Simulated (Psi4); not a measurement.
# CH2Br2 (SMILES BrCBr): TPSSh/def2-SVPD

What is the vertical electron affinity of CH2Br2 at TPSSh/def2-SVPD? 

The calculation is run with Psi4 1.11.

**The experiment to reproduce.**

NIST CCCBDB quotes, for the gas: dipole moment 1.43 D.

The runs below are set against these values where they give the same quantity.

## 1. The molecule

CH2Br2: 5 atoms, total charge 0, spin state singlet. SMILES: `BrCBr`. The coordinates come from a PBE0-D4/def2-TZVP relaxation.

Bond lengths: Br1–C2 1.922 Å, C2–Br3 1.922 Å, C2–H4 1.084 Å, C2–H5 1.084 Å. Angles: Br1–C2–Br3 113.8°, Br1–C2–H4 107.8°, Br1–C2–H5 107.8°, Br3–C2–H4 107.8°, Br3–C2–H5 107.8°, H4–C2–H5 112.1°.

## 2. Energy and forces at TPSSh/def2-SVPD

File run.py:

```python
import psi4

psi4.set_memory(2200000000)
psi4.set_num_threads(1)
psi4.set_output_file('psi4.out', False)

molecule = psi4.geometry("""
0 1
Br    -1.10051980    -1.65037341     2.83519390
C     -0.19851573     0.23445832    -0.13600359
Br     3.04907310    -0.65033035    -1.50106615
H     -0.14329793     2.21725346     0.37424136
H     -1.60673964    -0.15098912    -1.57238442
units bohr
symmetry c1
no_reorient
no_com
""")

options = {'basis': 'def2-SVPD', 'puream': True, 'e_convergence': 1e-09, 'd_convergence': 1e-08, 'scf_type': 'pk', 'dft_radial_points': 99, 'dft_spherical_points': 590}
psi4.set_options(options)

result = psi4.gradient("tpssh")
print('gradient / Eh bohr^-1')
print(result.np.round(6))
for k, v in sorted(psi4.core.scalar_variables().items()):
    print(f'{k:45s} {v:18.10f}')
```

Command:

```bash
$ python run.py
```

psi4.out:

```text
Psi4 1.11 release

gradient() will perform analytic gradient computation.

   => Loading Basis Set <=

    Name: DEF2-SVPD
    Role: ORBITAL
    Keyword: BASIS

         ---------------------------------------------------------
                                   SCF
                              RKS Reference
                        1 Threads,   2098 MiB Core
         ---------------------------------------------------------

  ==> Geometry <==

    Molecular point group: c1
    Full point group: C1

    Geometry (in Bohr), charge = 0, multiplicity = 1:

       Center              X                  Y                   Z               Mass
    ------------   -----------------  -----------------  -----------------  -----------------
         BR          -1.100519800000    -1.650373410000     2.835193900000    78.918337600000
         C           -0.198515730000     0.234458320000    -0.136003590000    12.000000000000
         BR           3.049073100000    -0.650330350000    -1.501066150000    78.918337600000
         H           -0.143297930000     2.217253460000     0.374241360000     1.007825032230
         H           -1.606739640000    -0.150989120000    -1.572384420000     1.007825032230

  Running in c1 symmetry.

  Rotational constants: A =      0.13666  B =      0.04104  C =      0.03176 [cm^-1]
  Rotational constants: A =   4096.94955  B =   1230.48878  C =    952.08612 [MHz]
  Nuclear repulsion =  353.005280983519356

  Charge       = 0
  Multiplicity = 1
  Electrons    = 78
  Nalpha       = 39
  Nbeta        = 39

  ==> Algorithm <==

  SCF Algorithm Type is PK.
  DIIS enabled.
  MOM disabled.
  Fractional occupation disabled.
  Guess Type is SAD.
  Energy threshold   = 1.00e-09
  Density threshold  = 1.00e-08
  Integral threshold = 1.00e-12

  ==> Primary Basis <==

  Basis Set: DEF2-SVPD
    Blend: DEF2-SVPD
    Number of shells: 46
    Number of basis functions: 118
    Number of Cartesian functions: 128
    Spherical Harmonics?: true
    Max angular momentum: 2

  ==> DFT Potential <==

   => LibXC <=

    Version 7.1.2

   => Composite Functional: TPSSH <=

    TPSSh Hyb-GGA Exchange-Correlation Functional

    Deriv               =              1
    GGA                 =           TRUE
    Meta                =           TRUE

    Exchange Hybrid     =           TRUE
    MP2 Hybrid          =          FALSE

   => Exchange Functionals <=

    0.9000   Tao, Perdew, Staroverov & Scuseria

   => Exact (HF) Exchange <=

    0.1000               HF

   => Correlation Functionals <=

    1.0000   Tao, Perdew, Staroverov & Scuseria

   => LibXC Density Thresholds  <==

    XC_HYB_MGGA_XC_TPSSH:  1.00E-15

   => Molecular Quadrature <=

    Radial Scheme          =       TREUTLER
    Pruning Scheme         =           NONE
    Nuclear Scheme         =       TREUTLER

    Blocking Scheme        =         OCTREE
    BS radius alpha        =              1
    Pruning alpha          =              1
    Radial Points          =             99
    Spherical Points       =            590
    Total Points           =         279712
    Total Blocks           =           2109
    Max Points             =            256
    Max Functions          =            108
    Weights Tolerance      =       1.00E-15

  ==> Integral Setup <==

  Using in-core PK algorithm.
   Calculation information:
      Number of atoms:                   5
      Number of AO shells:              46
      Number of primitives:             92
      Number of atomic orbitals:       128
      Number of basis functions:       118

      Integral cutoff                 1.00e-12
      Number of threads:                 1

  Performing in-core PK
  Using 49301462 doubles for integral storage.
  We computed 527542 shell quartets total.
  Whereas there are 584821 unique shell quartets.

  ==> DiskJK: Disk-Based J/K Matrices <==

    J tasked:                  Yes
    K tasked:                  Yes
    wK tasked:                  No
    Memory [MiB]:             1479
    Schwarz Cutoff:          1E-12

  Cached 5.0% of DFT collocation blocks in 0.089 [GiB].

  Minimum eigenvalue in the overlap matrix is 4.9596867593E-04.
  Reciprocal condition number of the overlap matrix is 6.4324360253E-05.
    Using symmetric orthogonalization.

  ==> Pre-Iterations <==

  SCF Guess: Superposition of Atomic Densities via on-the-fly atomic UHF (no occupation information).

   -------------------------
    Irrep   Nso     Nmo
   -------------------------
     A        118     118
   -------------------------
    Total     118     118
   -------------------------

  ==> Iterations <==

                        Total Energy        Delta E     RMS |[F,P]|

   @RKS iter SAD: -5183.84774674860000   -5.18385e+03   0.00000e+00
   @RKS iter   1: -5186.22293874205297   -2.37519e+00   1.64080e-02 ADIIS/DIIS
   @RKS iter   2: -5186.27312144159259   -5.01827e-02   1.55474e-02 ADIIS/DIIS
   @RKS iter   3: -5186.80221645715937   -5.29095e-01   9.43140e-04 ADIIS/DIIS
   @RKS iter   4: -5186.80670140729308   -4.48495e-03   5.95023e-04 ADIIS/DIIS
   @RKS iter   5: -5186.80923797572632   -2.53657e-03   1.80715e-04 ADIIS/DIIS
   @RKS iter   6: -5186.80947516548440   -2.37190e-04   2.16256e-05 DIIS
   @RKS iter   7: -5186.80947927662783   -4.11114e-06   3.48123e-06 DIIS
   @RKS iter   8: -5186.80947936998018   -9.33524e-08   8.60448e-07 DIIS
   @RKS iter   9: -5186.80947937657129   -6.59111e-09   7.61472e-08 DIIS
   @RKS iter  10: -5186.80947937663768   -6.63931e-11   6.14850e-09 DIIS
  Energy and wave function converged.

  ==> Post-Iterations <==

   Electrons on quadrature grid:
      Ntotal   =   78.0000003035 ; deviation = 3.035e-07

    Orbital Energies [Eh]
    ---------------------

    Doubly Occupied:

       1A   -482.511267     2A   -482.511250     3A    -62.258530
       4A    -62.258515     5A    -56.061684     6A    -56.061669
       7A    -56.057565     8A    -56.057556     9A    -56.057415
      10A    -56.057406    11A    -10.242283    12A     -8.630882
      13A     -8.630868    14A     -6.457115    15A     -6.457106
      16A     -6.443043    17A     -6.443034    18A     -6.442517
      19A     -6.442508    20A     -2.579946    21A     -2.579925
      22A     -2.576311    23A     -2.576291    24A     -2.575903
      25A     -2.575893    26A     -2.565064    27A     -2.565062
      28A     -2.565055    29A     -2.565052    30A     -0.836999
      31A     -0.761703    32A     -0.641472    33A     -0.477887
      34A     -0.430147    35A     -0.411460    36A     -0.299216
      37A     -0.293595    38A     -0.280889    39A     -0.278500

    Virtual:

      40A     -0.059500    41A     -0.016655    42A      0.013752
      43A      0.040260    44A      0.044759    45A      0.045274
      46A      0.074196    47A      0.075444    48A      0.081867
      49A      0.094722    50A      0.116460    51A      0.122615
      52A      0.129136    53A      0.149825    54A      0.151344
      55A      0.178785    56A      0.181123    57A      0.182621
      58A      0.216631    59A      0.241807    60A      0.246035
      61A      0.281423    62A      0.295875    63A      0.315599
      64A      0.318161    65A      0.336234    66A      0.347849
      67A      0.349147    68A      0.354806    69A      0.392480
      70A      0.400682    71A      0.406071    72A      0.425204
      73A      0.439826    74A      0.576541    75A      0.601264
      76A      0.652279    77A      0.660033    78A      0.685484
      79A      0.691650    80A      0.712577    81A      0.718110
      82A      0.718313    83A      0.777435    84A      0.790970
      85A      0.797740    86A      0.832851    87A      0.837899
      88A      0.845622    89A      0.932198    90A      0.951706
      91A      0.961730    92A      0.966424    93A      1.015642
      94A      1.059713    95A      1.140599    96A      1.149371
      97A      1.260808    98A      1.563385    99A      1.592717
     100A      1.748078   101A      1.951613   102A      2.013602
     103A      2.043355   104A      2.135171   105A      2.234446
     106A      2.406735   107A      2.870327   108A      3.028122
     109A      3.542393   110A      3.547114   111A      3.550939
     112A      3.552297   113A      3.586343   114A      3.644808
     115A      3.699059   116A      3.729114   117A      3.851294
     118A      3.893583

    Final Occupation by Irrep:
              A
    DOCC [    39 ]
    NA   [    39 ]
    NB   [    39 ]

  @RKS Final Energy: -5186.80947937663768

   => Energetics <=

    Nuclear Repulsion Energy =            353.0052809835193557
    One-Electron Energy =               -7919.3620781880244976
    Two-Electron Energy =                2549.6705559411102513
    DFT Exchange-Correlation Energy =    -170.1232381132429055
    Empirical Dispersion Energy =           0.0000000000000000
    VV10 Nonlocal Energy =                  0.0000000000000000
    Total Energy =                      -5186.8094793766376824

Computation Completed

Properties will be evaluated at   0.000000,   0.000000,   0.000000 [a0]

Properties computed using the SCF density matrix

 Multipole Moments:

 ------------------------------------------------------------------------------------
     Multipole            Electronic (a.u.)      Nuclear  (a.u.)        Total (a.u.)
 ------------------------------------------------------------------------------------

 L = 1.  Multiply by 2.5417464519 to convert [e a0] to [Debye]
 Dipole X            :        -65.5972674           65.2582335           -0.3390338
 Dipole Y            :         77.4520314          -77.0516173            0.4004140
 Dipole Z            :        -44.9125663           44.6803067           -0.2322597
 Magnitude           :                                                    0.5737769

 ------------------------------------------------------------------------------------

	total time  =         22 seconds =       0.37 minutes

         ------------------------------------------------------------
                                   SCF GRAD
         ------------------------------------------------------------

  ==> Geometry <==

    Molecular point group: c1
    Full point group: C1

    Geometry (in Bohr), charge = 0, multiplicity = 1:

       Center              X                  Y                   Z               Mass
    ------------   -----------------  -----------------  -----------------  -----------------
         BR          -1.100519800000    -1.650373410000     2.835193900000    78.918337600000
         C           -0.198515730000     0.234458320000    -0.136003590000    12.000000000000
         BR           3.049073100000    -0.650330350000    -1.501066150000    78.918337600000
         H           -0.143297930000     2.217253460000     0.374241360000     1.007825032230
         H           -1.606739640000    -0.150989120000    -1.572384420000     1.007825032230

  Nuclear repulsion =  353.005280983519356

  ==> Basis Set <==

  Basis Set: DEF2-SVPD
    Blend: DEF2-SVPD
    Number of shells: 46
    Number of basis functions: 118
    Number of Cartesian functions: 128
    Spherical Harmonics?: true
    Max angular momentum: 2

  ==> DirectJKGrad: Integral-Direct SCF Gradients <==

    Gradient:                    1
    J tasked:                  Yes
    K tasked:                  Yes
    wK tasked:                  No
    Integrals threads:           1
    Schwarz Cutoff:          1E-12

  ==> DFT Potential <==

   => LibXC <=

    Version 7.1.2

   => Composite Functional: TPSSH <=

    TPSSh Hyb-GGA Exchange-Correlation Functional

    Deriv               =              1
    GGA                 =           TRUE
    Meta                =           TRUE

    Exchange Hybrid     =           TRUE
    MP2 Hybrid          =          FALSE

   => Exchange Functionals <=

    0.9000   Tao, Perdew, Staroverov & Scuseria

   => Exact (HF) Exchange <=

    0.1000               HF

   => Correlation Functionals <=

    1.0000   Tao, Perdew, Staroverov & Scuseria

   => LibXC Density Thresholds  <==

    XC_HYB_MGGA_XC_TPSSH:  1.00E-15

   => Molecular Quadrature <=

    Radial Scheme          =       TREUTLER
    Pruning Scheme         =           NONE
    Nuclear Scheme         =       TREUTLER

    Blocking Scheme        =         OCTREE
    BS radius alpha        =              1
    Pruning alpha          =              1
    Radial Points          =             99
    Spherical Points       =            590
    Total Points           =         279712
    Total Blocks           =           2109
    Max Points             =            256
    Max Functions          =            108
    Weights Tolerance      =       1.00E-15

  -Total Gradient:
     Atom            X                  Y                   Z
    ------   -----------------  -----------------  -----------------
       1        0.002006932557     0.003264021555    -0.005479374329
       2       -0.000167267563     0.000214392565    -0.000138601343
       3       -0.005933685092     0.001357462796     0.002809458861
       4       -0.000069663509    -0.005858262396    -0.001414479024
       5        0.004175007506     0.001009001607     0.004230765905

	total time  =          9 seconds =       0.15 minutes
```

On the terminal:

```text
gradient / Eh bohr^-1
[[ 2.007e-03  3.264e-03 -5.479e-03]
 [-1.670e-04  2.140e-04 -1.390e-04]
 [-5.934e-03  1.357e-03  2.809e-03]
 [-7.000e-05 -5.858e-03 -1.414e-03]
 [ 4.175e-03  1.009e-03  4.231e-03]]
CURRENT ENERGY                                  -5186.8094793766
CURRENT REFERENCE ENERGY                        -5186.8094793766
DD SOLVATION ENERGY                                 0.0000000000
DFT FUNCTIONAL TOTAL ENERGY                     -5186.8094793766
DFT TOTAL ENERGY                                -5186.8094793766
DFT VV10 ENERGY                                     0.0000000000
DFT XC ENERGY                                    -170.1232381132
GRID ELECTRONS ALPHA                               39.0000001517
GRID ELECTRONS BETA                                39.0000001517
GRID ELECTRONS TOTAL                               78.0000003035
NUCLEAR REPULSION ENERGY                          353.0052809835
ONE-ELECTRON ENERGY                             -7919.3620781880
PCM POLARIZATION ENERGY                             0.0000000000
PE ENERGY                                           0.0000000000
SCF ITERATION ENERGY                            -5186.8094793766
SCF ITERATIONS                                     10.0000000000
SCF TOTAL ENERGY                                -5186.8094793766
TWO-ELECTRON ENERGY                              2549.6705559411
XC GRID RADIAL POINTS                              99.0000000000
XC GRID SPHERICAL POINTS                          590.0000000000
XC GRID TOTAL POINTS                           279712.0000000000
```

It took 32 s on 1 thread of Intel Xeon 6975P-C (Granite Rapids), shared host; peak memory 0.69 GiB.

[end of part 1 of 2]
